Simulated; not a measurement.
**C2H8BFS: one molecule under many settings**

How do the results and run time of C2H8BFS respond when the settings are drawn wide?

Method: the settings change from run to run; program: unnamed code, Gaussian basis.

### Step 1. The molecule

The structure was relaxed beforehand with PBE0-D4 in a triple-zeta def2 set.

13 atoms, charge 0, spin multiplicity 1.

Atoms are counted from 1 here; the program's logs count them from 0.

Bond lengths: C1–B2 1.565 Å, C1–H6 1.092 Å, C1–H7 1.098 Å, C1–H8 1.092 Å, B2–C3 1.565 Å, B2–F4 1.343 Å, C3–H9 1.092 Å, C3–H10 1.092 Å, C3–H11 1.098 Å, S5–H12 1.342 Å, S5–H13 1.342 Å. Angles: B2–C1–H6 112.5°, B2–C1–H7 108.2°, B2–C1–H8 112.9°, H6–C1–H7 106.5°, H6–C1–H8 109.4°, H7–C1–H8 106.9°, C1–B2–C3 124.7°, C1–B2–F4 117.4°, C3–B2–F4 117.4°, B2–C3–H9 112.4°, B2–C3–H10 113.0°, B2–C3–H11 108.3°, H9–C3–H10 109.4°, H9–C3–H11 106.4°, H10–C3–H11 107.0°, H12–S5–H13 92.1°.

### Step 2. RPA/def2-TZVPP

Set apart from the defaults: correlated electrons set to outside_noble_gas.

File in.yaml:

```yaml
crystal:
  periodic: [false, false, false]
  atoms:
    - {symbol: C, position_ang: [-1.577901, -0.309540, -0.304221]}
    - {symbol: B, position_ang: [-0.043802, -0.264433, -0.609791]}
    - {symbol: C, position_ang: [1.012051, -1.258002, -0.020417]}
    - {symbol: F, position_ang: [0.371630, 0.586176, -1.562548]}
    - {symbol: S, position_ang: [0.562310, 2.051046, 1.501885]}
    - {symbol: H, position_ang: [-1.789837, -0.554519, 0.738213]}
    - {symbol: H, position_ang: [-2.025308, -1.109486, -0.909201]}
    - {symbol: H, position_ang: [-2.092295, 0.616062, -0.570125]}
    - {symbol: H, position_ang: [0.827674, -1.485792, 1.031281]}
    - {symbol: H, position_ang: [2.039680, -0.909503, -0.140796]}
    - {symbol: H, position_ang: [0.929845, -2.209593, -0.562305]}
    - {symbol: H, position_ang: [1.771699, 2.039223, 0.920845]}
    - {symbol: H, position_ang: [0.034552, 2.773663, 0.501981]}
basis:
  gaussian: {orbitals: def2-TZVPP}
hamiltonian: {xc: {name: PBE}}
correlation: {method: rpa, electrons: outside_noble_gas}
```

Started as:

```
dft run in.yaml --threads 4 --pin off --events-out ev --progress --plain --max-ram 10444MiB
```

The program printed:

```text
Functional definition: PBE
  name "PBE"
  cite "Perdew, Burke & Ernzerhof, Phys. Rev. Lett. 77, 3865 (1996) doi:10.1103/PhysRevLett.77.3865"
  parent pbe
  parameter kappa = 0.804
  parameter beta = 0.06672455060314922
  exchange = pbe_x(kappa = kappa, mu = beta*pi^2/3)
  correlation = pbe_c(beta = beta)
1614 factors; integrals over basis functions are off by at most 1.0e-3 eV
mean field evaluation 1: about -16410.2552 eV, gradient 8.5e1 eV
mean field evaluation 2: about -16410.2455 eV, gradient 8.5e1 eV
mean field evaluation 4: about -16425.8253 eV, gradient 1.1e1 eV
mean field evaluation 8: about -16426.1520 eV, gradient 5.8e-1 eV
mean field evaluation 16: about -16426.1528 eV, gradient 1.1e-4 eV
mean field -16426.15280102 eV, -603.6499813912 hartree, gradient 2.3e-6 eV, S^2 0.000000; 0 other end points of the search recorded, 0 dependent functions left out
9 core orbitals not correlated: weight in the atoms' cores, before any rotation towards them, 1.000 or more for the frozen orbitals, at most 0.000 for the correlated occupied ones
reference -16385.89991877 eV, -602.1707152529 hartree; 16, 16 occupied and 253, 253 virtual orbitals, 1614 factors
Total energy: -16426.90000506 eV, -603.6774406331 hartree
```

Wall time 4.8 s (4 threads of Arm Neoverse V2, shared host); peak memory 0.69 GiB.

### Step 3. r2SCANh/6-31G*

This run has charge -1, multiplicity 2, atoms shaken by 0.08 Å.

File in.yaml:

```yaml
crystal:
  periodic: [false, false, false]
  atoms:
    - {symbol: C, position_ang: [-1.493262, -0.234708, -0.319060]}
    - {symbol: B, position_ang: [-0.002939, -0.304254, -0.648585]}
    - {symbol: C, position_ang: [1.048575, -1.108940, 0.032406]}
    - {symbol: F, position_ang: [0.498419, 0.627749, -1.589841]}
    - {symbol: S, position_ang: [0.515343, 1.988769, 1.470633]}
    - {symbol: H, position_ang: [-1.809433, -0.605980, 0.711434]}
    - {symbol: H, position_ang: [-2.100383, -0.973234, -0.775225]}
    - {symbol: H, position_ang: [-2.135280, 0.650402, -0.613867]}
    - {symbol: H, position_ang: [0.860959, -1.462201, 1.170031]}
    - {symbol: H, position_ang: [2.171014, -0.931726, -0.102517]}
    - {symbol: H, position_ang: [0.939268, -2.172286, -0.650264]}
    - {symbol: H, position_ang: [1.781547, 1.963519, 0.962068]}
    - {symbol: H, position_ang: [-0.063618, 2.758383, 0.467682]}
basis:
  gaussian: {orbitals: "6-31G*"}
total_charge: -1
magnetization: {spin_polarized: true, initial_magnetization: 1}
hamiltonian: {xc: {name: r2SCANh}}
output: {forces: true}
```

Launched as before.

The program printed (excerpt; [...] marks lines left out):

```text
Functional definition: r2SCANh
  name "r2SCANh"
  cite "Bursch, Neugebauer, Ehlert & Grimme, J. Chem. Phys. 156, 134105 (2022) doi:10.1063/5.0086040"
  cite "Furness, Kaplan, Ning, Perdew & Sun, J. Phys. Chem. Lett. 11, 8208 (2020) doi:10.1021/acs.jpclett.0c02405"
  cite "Furness, Kaplan, Ning, Perdew & Sun, J. Phys. Chem. Lett. 11, 9248 (2020) doi:10.1021/acs.jpclett.0c03077"
  parent r2scan
[...]
976 factors; integrals over basis functions are off by at most 9.9e-4 eV
[...]
mean field -16426.79670409 eV, -603.6736443925 hartree, gradient 5.1e-6 eV, S^2 0.756530; 4 other end points of the search recorded, 0 dependent functions left out
[...]
reference -16426.79671226 eV, -603.6736446927 hartree; 26, 25 occupied and 69, 70 virtual orbitals, 976 factors
Total energy: -16426.79671226 eV, -603.6736446927 hartree
[...]
Atom 3 at     0.498419     0.627749    -1.589841 Å, force    -0.193915     0.252921    -0.223565 eV/Å
Atom 4 at     0.515343     1.988769     1.470633 Å, force     0.880483    -0.527361     1.358097 eV/Å
Atom 5 at    -1.809433    -0.605980     0.711434 Å, force     0.750511     1.080866    -0.039721 eV/Å
Atom 6 at    -2.100383    -0.973234    -0.775225 Å, force    -0.743101    -1.558504    -1.662017 eV/Å
Atom 7 at    -2.135280     0.650402    -0.613867 Å, force     1.048396     0.062577     0.602872 eV/Å
Atom 8 at     0.860959    -1.462201     1.170031 Å, force     0.326963     0.713198    -2.082818 eV/Å
Atom 9 at     2.171014    -0.931726    -0.102517 Å, force    -1.358924     0.414579     0.194272 eV/Å
Atom 10 at     0.939268    -2.172286    -0.650264 Å, force     0.614850     1.549066     2.051429 eV/Å
Atom 11 at     1.781547     1.963519     0.962068 Å, force    -0.680188     0.141827    -0.102634 eV/Å
Atom 12 at    -0.063618     2.758383     0.467682 Å, force    -0.148469     0.378373    -1.094084 eV/Å
Dipole moment:     0.114857     0.083744    -0.002299 e Å
```

It took 7 s on 4 threads of Arm Neoverse V2, shared host; peak memory 0.33 GiB.

Largest force 5.526 eV/Å, ⟨S²⟩ 0.757.

### Step 4. LC-wPBE/def2-mTZVP

This run has unrestricted orbitals, finite nuclei.

File in.yaml:

```yaml
crystal:
  periodic: [false, false, false]
  atoms:
    - {symbol: C, position_ang: [-1.577901, -0.309540, -0.304221]}
    - {symbol: B, position_ang: [-0.043802, -0.264433, -0.609791]}
    - {symbol: C, position_ang: [1.012051, -1.258002, -0.020417]}
    - {symbol: F, position_ang: [0.371630, 0.586176, -1.562548]}
    - {symbol: S, position_ang: [0.562310, 2.051046, 1.501885]}
    - {symbol: H, position_ang: [-1.789837, -0.554519, 0.738213]}
    - {symbol: H, position_ang: [-2.025308, -1.109486, -0.909201]}
    - {symbol: H, position_ang: [-2.092295, 0.616062, -0.570125]}
    - {symbol: H, position_ang: [0.827674, -1.485792, 1.031281]}
    - {symbol: H, position_ang: [2.039680, -0.909503, -0.140796]}
    - {symbol: H, position_ang: [0.929845, -2.209593, -0.562305]}
    - {symbol: H, position_ang: [1.771699, 2.039223, 0.920845]}
    - {symbol: H, position_ang: [0.034552, 2.773663, 0.501981]}
basis:
  gaussian: {orbitals: def2-mTZVP, nuclear_model: gaussian}
magnetization: {spin_polarized: true, initial_magnetization: 0}
hamiltonian: {xc: {name: LC-wPBE}}
```

Launched as before.

The program printed (excerpt; [...] marks lines left out):

```text
Functional definition: LC-wPBE
  name "LC-wPBE"
  cite "Vydrov & Scuseria, J. Chem. Phys. 125, 234109 (2006) doi:10.1063/1.2409292"
  cite "Heyd & Scuseria, J. Chem. Phys. 120, 7274 (2004) doi:10.1063/1.1668634"
  cite "Ernzerhof & Perdew, J. Chem. Phys. 109, 3313 (1998) doi:10.1063/1.476928"
  cite "Perdew, Burke & Ernzerhof, Phys. Rev. Lett. 77, 3865 (1996) doi:10.1103/PhysRevLett.77.3865"
  parent pbe
[...]
1263 factors; their error is unknown
429 factors; integrals over basis functions are off by at most 1.4e-5 eV
[...]
mean field -16430.80906255 eV, -603.8210958465 hartree, gradient 3.2e-5 eV, S^2 0.000000; 0 other end points of the search recorded, 0 dependent functions left out
reference -16430.80906256 eV, -603.8210958468 hartree; 25, 25 occupied and 97, 97 virtual orbitals, 1263 factors
Total energy: -16430.80906256 eV, -603.8210958468 hartree
```

Wall time 1.8 s (4 threads of Arm Neoverse V2, shared host); peak memory 0.27 GiB.

⟨S²⟩ 0.000.

### Step 5. PBE/STO-3G

Options: charge +1, multiplicity 2, atoms shaken by 0.03 Å, D3(BJ) dispersion, the search for lower states set to light.

File in.yaml:

```yaml
crystal:
  periodic: [false, false, false]
  atoms:
    - {symbol: C, position_ang: [-1.549702, -0.343637, -0.289429]}
    - {symbol: B, position_ang: [-0.036986, -0.227271, -0.625239]}
    - {symbol: C, position_ang: [0.997323, -1.191609, -0.025355]}
    - {symbol: F, position_ang: [0.356248, 0.631821, -1.571148]}
    - {symbol: S, position_ang: [0.573471, 2.063230, 1.510394]}
    - {symbol: H, position_ang: [-1.782587, -0.587636, 0.757085]}
    - {symbol: H, position_ang: [-2.056063, -1.133665, -0.952233]}
    - {symbol: H, position_ang: [-2.070033, 0.620945, -0.530796]}
    - {symbol: H, position_ang: [0.848896, -1.460387, 1.058875]}
    - {symbol: H, position_ang: [2.011420, -0.901560, -0.137951]}
    - {symbol: H, position_ang: [0.936853, -2.248221, -0.542807]}
    - {symbol: H, position_ang: [1.786041, 2.066081, 0.947107]}
    - {symbol: H, position_ang: [0.037904, 2.791878, 0.476962]}
basis:
  gaussian: {orbitals: STO-3G}
total_charge: 1
magnetization: {spin_polarized: true, initial_magnetization: 1}
hamiltonian: {xc: {name: PBE}, dispersion: d3bj}
scf: {lower_state_search: light}
```

The command is unchanged.

The program printed:

```text
Functional definition: PBE
  name "PBE"
  cite "Perdew, Burke & Ernzerhof, Phys. Rev. Lett. 77, 3865 (1996) doi:10.1103/PhysRevLett.77.3865"
  parent pbe
  parameter kappa = 0.804
  parameter beta = 0.06672455060314922
  exchange = pbe_x(kappa = kappa, mu = beta*pi^2/3)
  correlation = pbe_c(beta = beta)
480 factors; integrals over basis functions are off by at most 1.0e-4 eV
mean field evaluation 1: about -16218.4265 eV, gradient 1.8e1 eV
mean field evaluation 2: about -16177.6680 eV, gradient 7.0e1 eV
mean field evaluation 4: about -16220.2401 eV, gradient 8.0e0 eV
mean field evaluation 8: about -16220.2401 eV, gradient 8.0e0 eV
mean field evaluation 16: about -16221.7651 eV, gradient 3.9e-3 eV
mean field -16221.76506924 eV, -596.1388707872 hartree, gradient 1.9e-5 eV, S^2 0.750888; 1 other end points of the search recorded, 0 dependent functions left out
reference -16221.76509512 eV, -596.1388717382 hartree; 25, 24 occupied and 12, 13 virtual orbitals, 480 factors
Total energy: -16222.00913236 eV, -596.1478399414 hartree
```

Run time: 1.2 s. Hardware: 4 threads of Arm Neoverse V2, shared host.

⟨S²⟩ 0.751.

### Step 6. PBE0/def2-SVPD

Options: atoms shaken by 0.08 Å, D4 dispersion.

File in.yaml:

```yaml
crystal:
  periodic: [false, false, false]
  atoms:
    - {symbol: C, position_ang: [-1.547228, -0.180082, -0.421642]}
    - {symbol: B, position_ang: [-0.093545, -0.362120, -0.659534]}
    - {symbol: C, position_ang: [0.819178, -1.080138, -0.088776]}
    - {symbol: F, position_ang: [0.276759, 0.590507, -1.626334]}
    - {symbol: S, position_ang: [0.568098, 2.083740, 1.435362]}
    - {symbol: H, position_ang: [-1.832516, -0.720146, 0.793695]}
    - {symbol: H, position_ang: [-1.887447, -1.163320, -0.861991]}
    - {symbol: H, position_ang: [-2.054642, 0.486866, -0.541240]}
    - {symbol: H, position_ang: [0.945644, -1.506086, 1.052348]}
    - {symbol: H, position_ang: [2.071338, -0.895031, -0.007116]}
    - {symbol: H, position_ang: [0.984785, -2.194861, -0.643777]}
    - {symbol: H, position_ang: [1.866515, 2.092537, 0.844130]}
    - {symbol: H, position_ang: [0.108323, 2.818294, 0.507027]}
basis:
  gaussian: {orbitals: def2-SVPD}
hamiltonian: {xc: {name: PBE0}, dispersion: d4}
output: {forces: true}
```

Same command.

The program printed (excerpt; [...] marks lines left out):

```text
Functional definition: PBE0
  name "PBE0"
  cite "Adamo & Barone, J. Chem. Phys. 110, 6158 (1999) doi:10.1063/1.478522"
  cite "Perdew, Burke & Ernzerhof, Phys. Rev. Lett. 77, 3865 (1996) doi:10.1103/PhysRevLett.77.3865"
  parent pbe
[...]
1469 factors; their error is unknown
[...]
mean field -16411.98003773 eV, -603.1291419470 hartree, gradient 4.3e-5 eV, S^2 0.000000; 0 other end points of the search recorded, 0 dependent functions left out
[...]
reference -16411.98008662 eV, -603.1291437436 hartree; 25, 25 occupied and 149, 149 virtual orbitals, 1469 factors
Total energy: -16412.18695802 eV, -603.1367461273 hartree
Atom 0 at    -1.547228    -0.180082    -0.421642 Å, force     7.786030   -18.710152     7.404754 eV/Å
Atom 1 at    -0.093545    -0.362120    -0.659534 Å, force    -6.978961    10.124806    -5.915594 eV/Å
[...]
Atom 3 at     0.276759     0.590507    -1.626334 Å, force     0.481999    -0.806047    -0.033603 eV/Å
Atom 4 at     0.568098     2.083740     1.435362 Å, force     2.585129    -1.410471     1.256549 eV/Å
Atom 5 at    -1.832516    -0.720146     0.793695 Å, force     0.873400     2.033907    -3.197057 eV/Å
Atom 6 at    -1.887447    -1.163320    -0.861991 Å, force    -0.469879     0.868156    -0.474156 eV/Å
Atom 7 at    -2.054642     0.486866    -0.541240 Å, force   -10.684477    14.426812    -3.101675 eV/Å
Atom 8 at     0.945644    -1.506086     1.052348 Å, force    -1.788922     1.121660    -2.446092 eV/Å
Atom 9 at     2.071338    -0.895031    -0.007116 Å, force    -3.338760     0.553439    -1.277004 eV/Å
Atom 10 at     0.984785    -2.194861    -0.643777 Å, force    -0.845738     2.683583     1.004913 eV/Å
Atom 11 at     1.866515     2.092537     0.844130 Å, force    -1.552850    -0.032479     0.737310 eV/Å
Atom 12 at     0.108323     2.818294     0.507027 Å, force    -1.014213     1.505148    -1.937298 eV/Å
Dipole moment:     0.116735    -0.339052     0.115550 e Å
```

Run time: 2.3 s. Hardware: 4 threads of Arm Neoverse V2, shared host; peak memory 0.45 GiB.

Largest force 21.576 eV/Å, dipole 1.81 D.

[end of part 1 of 2]
